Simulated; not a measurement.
# interstitial Cu in Mg2Si: molecular dynamics, part 2 of 3

Aim: see whether the interstitial stays in its void or moves on. The start is relaxed first. Runs: 80 steps of 2 fs at constant energy, with velocities drawn for 3000 K; 110 steps of 2 fs at constant energy, with velocities drawn for 2100 K. The host cell (Fm-3m) has 12 atoms; the extra atom is the last.

DFT PBE, plane waves, PAW, scalar-relativistic, no spin polarisation. Earlier steps stand in the parts before.

## Step 5: The log goes on: dynamics from the start

Output, continued, cut to the lines that bear on the results:

```text
md step    20: t =    40.00 fs  T =  1390.3 K  F+E_penalty+E_count = -24556.86908361 eV  E_kin = 2.156461 eV  conserved = -24554.71262294 eV  (9 SCF iters)
[...]
md step    35: t =    70.00 fs  T =  1274.8 K  F+E_penalty+E_count = -24556.68796146 eV  E_kin = 1.977432 eV  conserved = -24554.71052939 eV  (4 SCF iters)
[...]
  atom   4  Mg     1.08107410    -0.40762987    -0.89277746
  atom   5  Mg    -0.44260884    -0.02461157     0.87770535
  atom   6  Si     0.77753230    -1.41749055     0.29749257
  atom   7  Mg    -0.29371067     1.25812918    -1.88987675
  atom   8  Mg    -0.70937296     0.21244888    -0.31304854
[...]
--- MD trajectory: 80 steps, t = 0.0 → 160.0 fs ---
  final state: T = 1167.2 K   F+E_penalty+E_count = -24556.52135388 eV   E_kin = 1.810462 eV
  conserved energy: peak-to-peak 8.454e-3 eV (6.503e-4 eV/atom) over 160.0 fs
```

Run time: 7.3 min. Hardware: 1 thread of Arm Neoverse V2, shared host; peak memory 0.57 GiB.

## Step 6: Frames and traces

One step in 4; energies are changes from step 0; msd is the mean square displacement from the start, the centre of mass held:

| time (fs) | T (K) | potential energy change (meV/atom) | total energy change (meV/atom) | msd Cu (Å²) | msd Mg (Å²) | msd Si (Å²) |
| --- | --- | --- | --- | --- | --- | --- |
| 0.0 | 3000 | 0.0 | 0.00 | 0.000 | 0.000 | 0.000 |
| 8.0 | 2686 | 37.5 | -0.01 | 0.007 | 0.021 | 0.009 |
| 16.0 | 1848 | 137.7 | 0.23 | 0.028 | 0.073 | 0.034 |
| 24.0 | 1054 | 232.8 | 0.61 | 0.061 | 0.129 | 0.064 |
| 32.0 | 987 | 240.6 | 0.45 | 0.103 | 0.161 | 0.097 |
| 40.0 | 1390 | 192.2 | 0.12 | 0.153 | 0.161 | 0.140 |
| 48.0 | 1597 | 167.4 | -0.01 | 0.211 | 0.148 | 0.196 |
| 56.0 | 1358 | 196.1 | 0.19 | 0.277 | 0.138 | 0.249 |
| 64.0 | 1124 | 224.3 | 0.49 | 0.350 | 0.138 | 0.270 |
| 72.0 | 1360 | 195.9 | 0.22 | 0.426 | 0.149 | 0.243 |
| 80.0 | 1655 | 160.7 | 0.16 | 0.501 | 0.170 | 0.184 |
| 88.0 | 1758 | 148.3 | 0.15 | 0.573 | 0.196 | 0.122 |
| 96.0 | 1638 | 162.8 | 0.24 | 0.642 | 0.218 | 0.084 |
| 104.0 | 1500 | 179.4 | 0.42 | 0.710 | 0.227 | 0.076 |
| 112.0 | 1652 | 161.1 | 0.31 | 0.777 | 0.221 | 0.092 |
| 120.0 | 1901 | 131.3 | 0.12 | 0.841 | 0.214 | 0.120 |
| 128.0 | 1886 | 133.0 | 0.12 | 0.896 | 0.221 | 0.147 |
| 136.0 | 1572 | 170.6 | 0.22 | 0.933 | 0.251 | 0.165 |
| 144.0 | 1187 | 216.7 | 0.38 | 0.949 | 0.297 | 0.164 |
| 152.0 | 1045 | 233.7 | 0.39 | 0.944 | 0.346 | 0.144 |
| 160.0 | 1167 | 218.9 | 0.25 | 0.922 | 0.386 | 0.118 |

time (fs), T (K) and a bar:
```
      0.0       3000 ##############################
      6.0       2822 ###########################
     14.0       2086 #################
     20.0       1391 #######
     28.0        920 
     34.0       1073 ##
     42.0       1479 ########
     48.0       1597 ##########
     56.0       1358 ######
     62.0       1139 ###
     70.0       1275 #####
     76.0       1526 #########
     84.0       1734 ############
     90.0       1747 ############
     98.0       1589 ##########
    104.0       1500 ########
    112.0       1652 ###########
    118.0       1854 #############
    126.0       1922 ##############
    132.0       1757 ############
    140.0       1367 ######
    146.0       1120 ###
    154.0       1059 ##
    160.0       1167 ####
```

Pair distribution over the second half of the run:

| r (Å) | g Mg–Mg | g Mg–Si |
| --- | --- | --- |
| 0.68 | 0.00 | 0.00 |
| 0.84 | 0.00 | 0.00 |
| 1.00 | 0.00 | 0.00 |
| 1.16 | 0.00 | 0.00 |
| 1.32 | 0.00 | 0.00 |
| 1.48 | 0.00 | 0.00 |
| 1.64 | 0.00 | 0.00 |
| 1.80 | 0.00 | 0.00 |
| 1.96 | 0.00 | 0.00 |
| 2.12 | 0.00 | 0.00 |
| 2.28 | 0.00 | 0.32 |
| 2.44 | 0.08 | 2.59 |
| 2.60 | 0.15 | 4.93 |
| 2.76 | 1.22 | 4.58 |
| 2.92 | 2.25 | 1.86 |
| 3.08 | 1.80 | 1.48 |

First peaks of g(r) (not always the tallest), and, where a minimum follows, the mean number of second-named atoms round a first-named one up to the next minimum:

| pair | peak (Å) | height | minimum (Å) | neighbours |
| --- | --- | --- | --- | --- |
| Mg–Si | 2.68 | 5.4 | - | - |

## Step 7: Snapshots as a file

Extended XYZ, with forces in eV/Å:

```xyz
13
Lattice="6.350 0.000 0.000 0.000 6.350 0.000 0.000 0.000 6.350" Properties=species:S:1:pos:R:3:forces:R:3 pbc="T T T" time_fs=20.0 T=1391 dE=2.5022
Mg    1.838    1.422    1.655   -2.162    0.581   -0.926
Mg    4.741    4.930    5.155   -1.383   -1.753   -1.419
Si   -0.229   -0.002   -0.068    2.290    1.788    1.314
Mg    5.022    4.588    1.733   -1.541    0.511   -1.322
Mg    1.544    1.744    4.568   -0.108   -0.520    1.050
Si    3.122    3.199    0.069    1.319   -1.341   -0.623
Mg    4.719    1.723    4.605    0.116    0.466    0.626
Mg    1.909    4.792    1.370   -1.151    0.815    1.513
Si    3.083    0.015    3.340    0.846   -0.756   -0.084
Mg    1.738    4.590    4.963   -1.197    1.111   -1.309
Mg    4.418    1.641    1.643    2.050   -0.444   -0.217
Si    0.182    3.284    3.008    0.455   -0.588    0.931
Cu   -0.260   -0.211    3.271    0.465    0.127    0.467
13
Lattice="6.350 0.000 0.000 0.000 6.350 0.000 0.000 0.000 6.350" Properties=species:S:1:pos:R:3:forces:R:3 pbc="T T T" time_fs=40.0 T=1390 dE=2.4985
Mg    1.764    1.323    1.617   -1.587    0.837   -0.639
Mg    4.661    4.986    5.254   -0.196   -0.393   -0.890
Si   -0.213    0.171    0.144    1.087    0.154    0.456
Mg    5.072    4.489    1.773   -1.377    0.052   -1.194
Mg    1.445    1.766    4.576    0.528   -1.011    1.567
Si    3.238    3.105    0.026    0.002   -0.191   -0.277
Mg    4.721    1.826    4.518    0.152    0.105    0.757
Mg    2.031    4.872    1.399   -0.738   -0.163    0.800
Si    2.982   -0.074    3.508    1.080    0.026   -0.645
Mg    1.629    4.594    4.973   -0.866    0.533   -0.418
Mg    4.323    1.584    1.714    1.943   -0.591   -0.113
Si    0.383    3.221    2.971   -0.480    0.201    0.308
Cu   -0.254   -0.183    3.089    0.453    0.441    0.287
13
Lattice="6.350 0.000 0.000 0.000 6.350 0.000 0.000 0.000 6.350" Properties=species:S:1:pos:R:3:forces:R:3 pbc="T T T" time_fs=60.0 T=1189 dE=2.8144
Mg    1.499    1.377    1.508    3.084    2.276    1.602
Mg    4.531    4.959    5.201    0.729    0.450   -0.194
Si   -0.065    0.352    0.395   -2.091   -3.378   -2.690
Mg    4.919    4.407    1.639    0.150   -0.096    0.203
Mg    1.419    1.647    4.807    0.579   -0.331    0.402
Si    3.360    2.973   -0.043   -1.259    0.664    0.982
Mg    4.752    1.942    4.536    0.449   -0.543   -0.020
Mg    2.029    4.936    1.555   -0.524   -0.784   -0.339
Si    3.025   -0.158    3.589    0.785    1.062   -1.083
Mg    1.385    4.687    4.913   -0.080    0.018    0.569
Mg    4.504    1.449    1.765   -0.497    0.290   -0.092
Si    0.522    3.176    2.988   -1.550    0.600    0.347
Cu   -0.221   -0.134    2.926    0.226   -0.228    0.313
13
Lattice="6.350 0.000 0.000 0.000 6.350 0.000 0.000 0.000 6.350" Properties=species:S:1:pos:R:3:forces:R:3 pbc="T T T" time_fs=80.0 T=1655 dE=2.0885
Mg    1.583    1.704    1.566    0.912   -0.580    0.168
Mg    4.502    4.985    5.118    0.332   -0.130    0.206
Si   -0.098    0.156    0.362    0.266   -1.344   -0.873
Mg    4.778    4.318    1.527    0.792    0.383    0.961
Mg    1.486    1.473    5.100    0.464    0.322   -1.052
Si    3.327    2.924   -0.002   -0.825    0.722    0.309
Mg    4.846    1.980    4.566    0.189   -0.617    0.137
Mg    1.945    4.892    1.669   -0.273   -0.168   -0.559
Si    3.166   -0.111    3.529   -0.224    0.883   -0.852
Mg    1.132    4.789    4.929    0.877   -0.068    0.478
Mg    4.628    1.361    1.796   -1.241    1.119   -0.601
Si    0.454    3.209    3.061   -1.817    0.326    1.036
Cu   -0.171   -0.099    2.784    0.548   -0.847    0.641
13
Lattice="6.350 0.000 0.000 0.000 6.350 0.000 0.000 0.000 6.350" Properties=species:S:1:pos:R:3:forces:R:3 pbc="T T T" time_fs=100.0 T=1545 dE=2.2608
Mg    1.831    1.991    1.720   -1.262   -1.547    1.649
Mg    4.515    4.993    5.049   -0.668   -0.546   -0.445
Si   -0.149   -0.226    0.205   -0.205    1.942    1.759
Mg    4.747    4.287    1.555    0.326    0.736    0.748
Mg    1.620    1.339    5.246    0.050    0.193   -1.058
Si    3.197    2.979    0.071    0.529    1.089   -1.199
Mg    4.961    1.920    4.626   -0.671   -0.804    0.895
Mg    1.821    4.819    1.702    0.139    0.300   -0.228
Si    3.282    0.048    3.359   -0.822   -0.070    0.002
Mg    1.021    4.861    5.002    2.091   -1.308   -0.965
Mg    4.591    1.426    1.730    0.513    0.392   -1.087
Si    0.163    3.283    3.246   -0.101   -0.033   -0.392
Cu   -0.093   -0.108    2.677    0.081   -0.345    0.321
13
Lattice="6.350 0.000 0.000 0.000 6.350 0.000 0.000 0.000 6.350" Properties=species:S:1:pos:R:3:forces:R:3 pbc="T T T" time_fs=120.0 T=1901 dE=1.7067
Mg    1.919    2.058    2.079   -1.103   -0.449    0.255
Mg    4.449    4.926    4.924   -0.059   -0.191   -0.285
Si   -0.211   -0.385    0.232    0.271    2.005    0.126
Mg    4.756    4.367    1.689   -0.929    0.656   -0.326
Mg    1.766    1.239    5.237   -0.264    0.209   -0.138
Si    3.105    3.162    0.019   -0.229    0.032   -0.035
Mg    4.984    1.735    4.813   -0.517   -0.692    0.501
Mg    1.718    4.786    1.694    0.513    0.170   -0.215
Si    3.295    0.201    3.187   -0.482   -0.889    0.709
Mg    1.208    4.760    4.961    1.067   -0.661   -0.301
Mg    4.617    1.558    1.507    0.982   -0.171   -0.366
Si   -0.151    3.354    3.394    1.122   -0.441   -0.614
Cu   -0.010   -0.138    2.594   -0.371    0.421    0.691
13
Lattice="6.350 0.000 0.000 0.000 6.350 0.000 0.000 0.000 6.350" Properties=species:S:1:pos:R:3:forces:R:3 pbc="T T T" time_fs=140.0 T=1367 dE=2.5365
Mg    1.825    2.058    2.486   -0.869    0.730   -1.127
Mg    4.375    4.831    4.761    0.904    0.352    0.537
Si   -0.240   -0.281    0.286    0.891    0.314   -1.387
Mg    4.638    4.547    1.781   -0.755    0.203   -0.832
Mg    1.867    1.170    5.207   -0.586    0.068    0.803
Si    3.007    3.341   -0.042    0.725   -1.833    1.319
Mg    4.930    1.455    5.055    0.037    0.444   -1.684
Mg    1.687    4.777    1.650    0.223   -0.030   -0.310
Si    3.252    0.234    3.103    0.409   -1.068    0.621
Mg    1.548    4.555    4.846   -1.542    0.711   -0.615
Mg    4.774    1.677    1.248   -0.135    0.326    1.835
Si   -0.324    3.361    3.462    1.095   -0.944   -0.423
Cu    0.053   -0.144    2.554   -0.397    0.727    1.262
13
Lattice="6.350 0.000 0.000 0.000 6.350 0.000 0.000 0.000 6.350" Properties=species:S:1:pos:R:3:forces:R:3 pbc="T T T" time_fs=160.0 T=1167 dE=2.8462
Mg    1.619    2.134    2.725    1.020   -0.631   -1.693
Mg    4.430    4.778    4.683    0.752   -0.006    1.267
Si   -0.150   -0.133    0.190    0.798   -0.946    0.180
Mg    4.425    4.755    1.745    1.081   -0.408   -0.893
Mg    1.883    1.112    5.293   -0.443   -0.025    0.878
Si    2.995    3.297    0.050    0.777   -1.417    0.297
Mg    4.865    1.242    5.055   -0.294    1.258   -1.890
Mg    1.681    4.773    1.559   -0.709    0.212   -0.313
Si    3.235    0.147    3.106   -0.713    0.441    0.572
Mg    1.685    4.444    4.648   -1.405    0.756   -0.085
Mg    4.930    1.844    1.246   -0.119    0.362    1.620
Si   -0.362    3.256    3.467   -0.308    0.029   -0.528
Cu    0.092   -0.110    2.584   -0.437    0.373    0.587
```

Reading of run 1. The temperature starts at 3000 K and averages 1552 K in the second half, where it ranges from 1045 to 1937 K. About half is expected from a start at a minimum: kinetic energy passes into potential energy until both shares match. The total energy strays from its start by at most 0.63 meV/atom, 0.3 % of the mean kinetic energy, which is good for a step of 2 fs. The farthest move is 1.27 Å against a mean nearest distance of 2.7 Å: a large displacement, and the run is too short to tell whether atoms leave their places. The interstitial Cu13 strays up to 1.18 Å from where this run began and ends 1.16 Å from it (the host's drift taken out).

## Step 8: Run 2

110 steps of 2 fs at constant energy, with velocities drawn for 2100 K, starting from the last frame of an earlier run, with new velocities.

File input.yaml:

```yaml
accuracy: low
crystal:
  lattice:
    - [6.35, 0.0, 0.0]
    - [0.0, 6.35, 0.0]
    - [0.0, 0.0, 6.35]
  atoms:
    - { symbol: Mg, position: [0.25501572, 0.33598398, 0.42907933] }
    - { symbol: Mg, position: [0.69759576, 0.75238718, 0.73756327] }
    - { symbol: Si, position: [-0.02369795, -0.02088724, 0.02993297] }
    - { symbol: Mg, position: [0.6968421, 0.74886374, 0.27474809] }
    - { symbol: Mg, position: [0.29652086, 0.17510535, 0.83356959] }
    - { symbol: Si, position: [0.47170978, 0.5192581, 0.00779507] }
    - { symbol: Mg, position: [0.766189, 0.19563856, 0.79601496] }
    - { symbol: Mg, position: [0.26478183, 0.7515872, 0.24545703] }
    - { symbol: Si, position: [0.5094318, 0.02319657, 0.4891266] }
    - { symbol: Mg, position: [0.26536044, 0.69984249, 0.73199394] }
    - { symbol: Mg, position: [0.77632181, 0.2904168, 0.19618658] }
    - { symbol: Si, position: [-0.05705049, 0.51283538, 0.54606296] }
    - { symbol: Cu, position: [0.01453056, -0.01734973, 0.40691227] }
basis:
  ecutwfc: 420.0
kpoints:
  mp_grid: { grid: [2, 2, 2] }
hamiltonian:
  xc: pbe
scf:
  occupations: { method: fermi_dirac, width: 0.05 }
  lower_state_search: "off"
md:
  timestep: 2
  n_steps: 110
  ensemble: nve
  temperature: 2100.0
  initial_velocities: maxwell_boltzmann
  seed: 699725
```

Command:

```bash
dft run input.yaml --threads 1 --pin off --max-ram 3072MiB --backend cpu --events-out ev --progress --plain --runs-dir out
```

Output, cut to the lines that bear on the results:

```text
Warning: md: disabling space-group detection — thermal motion breaks the input geometry's symmetry, so no spatial operation reduces the k-mesh or symmetrises the density; time reversal is kept, so that k and −k are solved as one point where they differ and the mesh holds both, and exact [...]
Warning: RAYON_NUM_THREADS=1 ignored (pool sized by the plan → 1); use --threads N
[...]
[... 3 set-up lines as earlier in the session ...]
[...]
md step    24: t =    48.00 fs  T =  1969.1 K  F+E_penalty+E_count = -24556.31751766 eV  E_kin = 3.054236 eV  conserved = -24553.26328170 eV  (4 SCF iters)
[...]
md step    32: t =    64.00 fs  T =  1463.6 K  F+E_penalty+E_count = -24555.53218820 eV  E_kin = 2.270211 eV  conserved = -24553.26197720 eV  (4 SCF iters)
md step    33: t =    66.00 fs  T =  1415.0 K  F+E_penalty+E_count = -24555.45645469 eV  E_kin = 2.194834 eV  conserved = -24553.26162064 eV  (4 SCF iters)
md step    34: t =    68.00 fs  T =  1379.5 K  F+E_penalty+E_count = -24555.40103645 eV  E_kin = 2.139719 eV  conserved = -24553.26131773 eV  (5 SCF iters)
```

## Step 9: More of the same log: dynamics from the last frame of the run before

Output, continued, cut to the lines that bear on the results:

```text
md step    35: t =    70.00 fs  T =  1360.2 K  F+E_penalty+E_count = -24555.37089351 eV  E_kin = 2.109776 eV  conserved = -24553.26111745 eV  (5 SCF iters)
[...]
md step    54: t =   108.00 fs  T =  1996.2 K  F+E_penalty+E_count = -24556.35810789 eV  E_kin = 3.096400 eV  conserved = -24553.26170794 eV  (5 SCF iters)
[...]
  atom   4  Mg     1.26176242     0.53237286     0.68421193
  atom   5  Mg    -0.40920634     0.01463621    -1.52221741
  atom   6  Si     0.78208003    -0.79521477    -1.28569886
  atom   7  Mg     0.33172819     0.23896714    -0.28202463
  atom   8  Mg     0.52526479     1.18622235    -0.37050581
[...]
--- MD trajectory: 110 steps, t = 0.0 → 220.0 fs ---
  final state: T = 2110.0 K   F+E_penalty+E_count = -24556.53716267 eV   E_kin = 3.272870 eV
  conserved energy: peak-to-peak 4.263e-3 eV (3.280e-4 eV/atom) over 220.0 fs
```

It took 10 min on 1 thread of Arm Neoverse V2, shared host; peak memory 0.58 GiB.

(Part 2 of 3 ends here.)
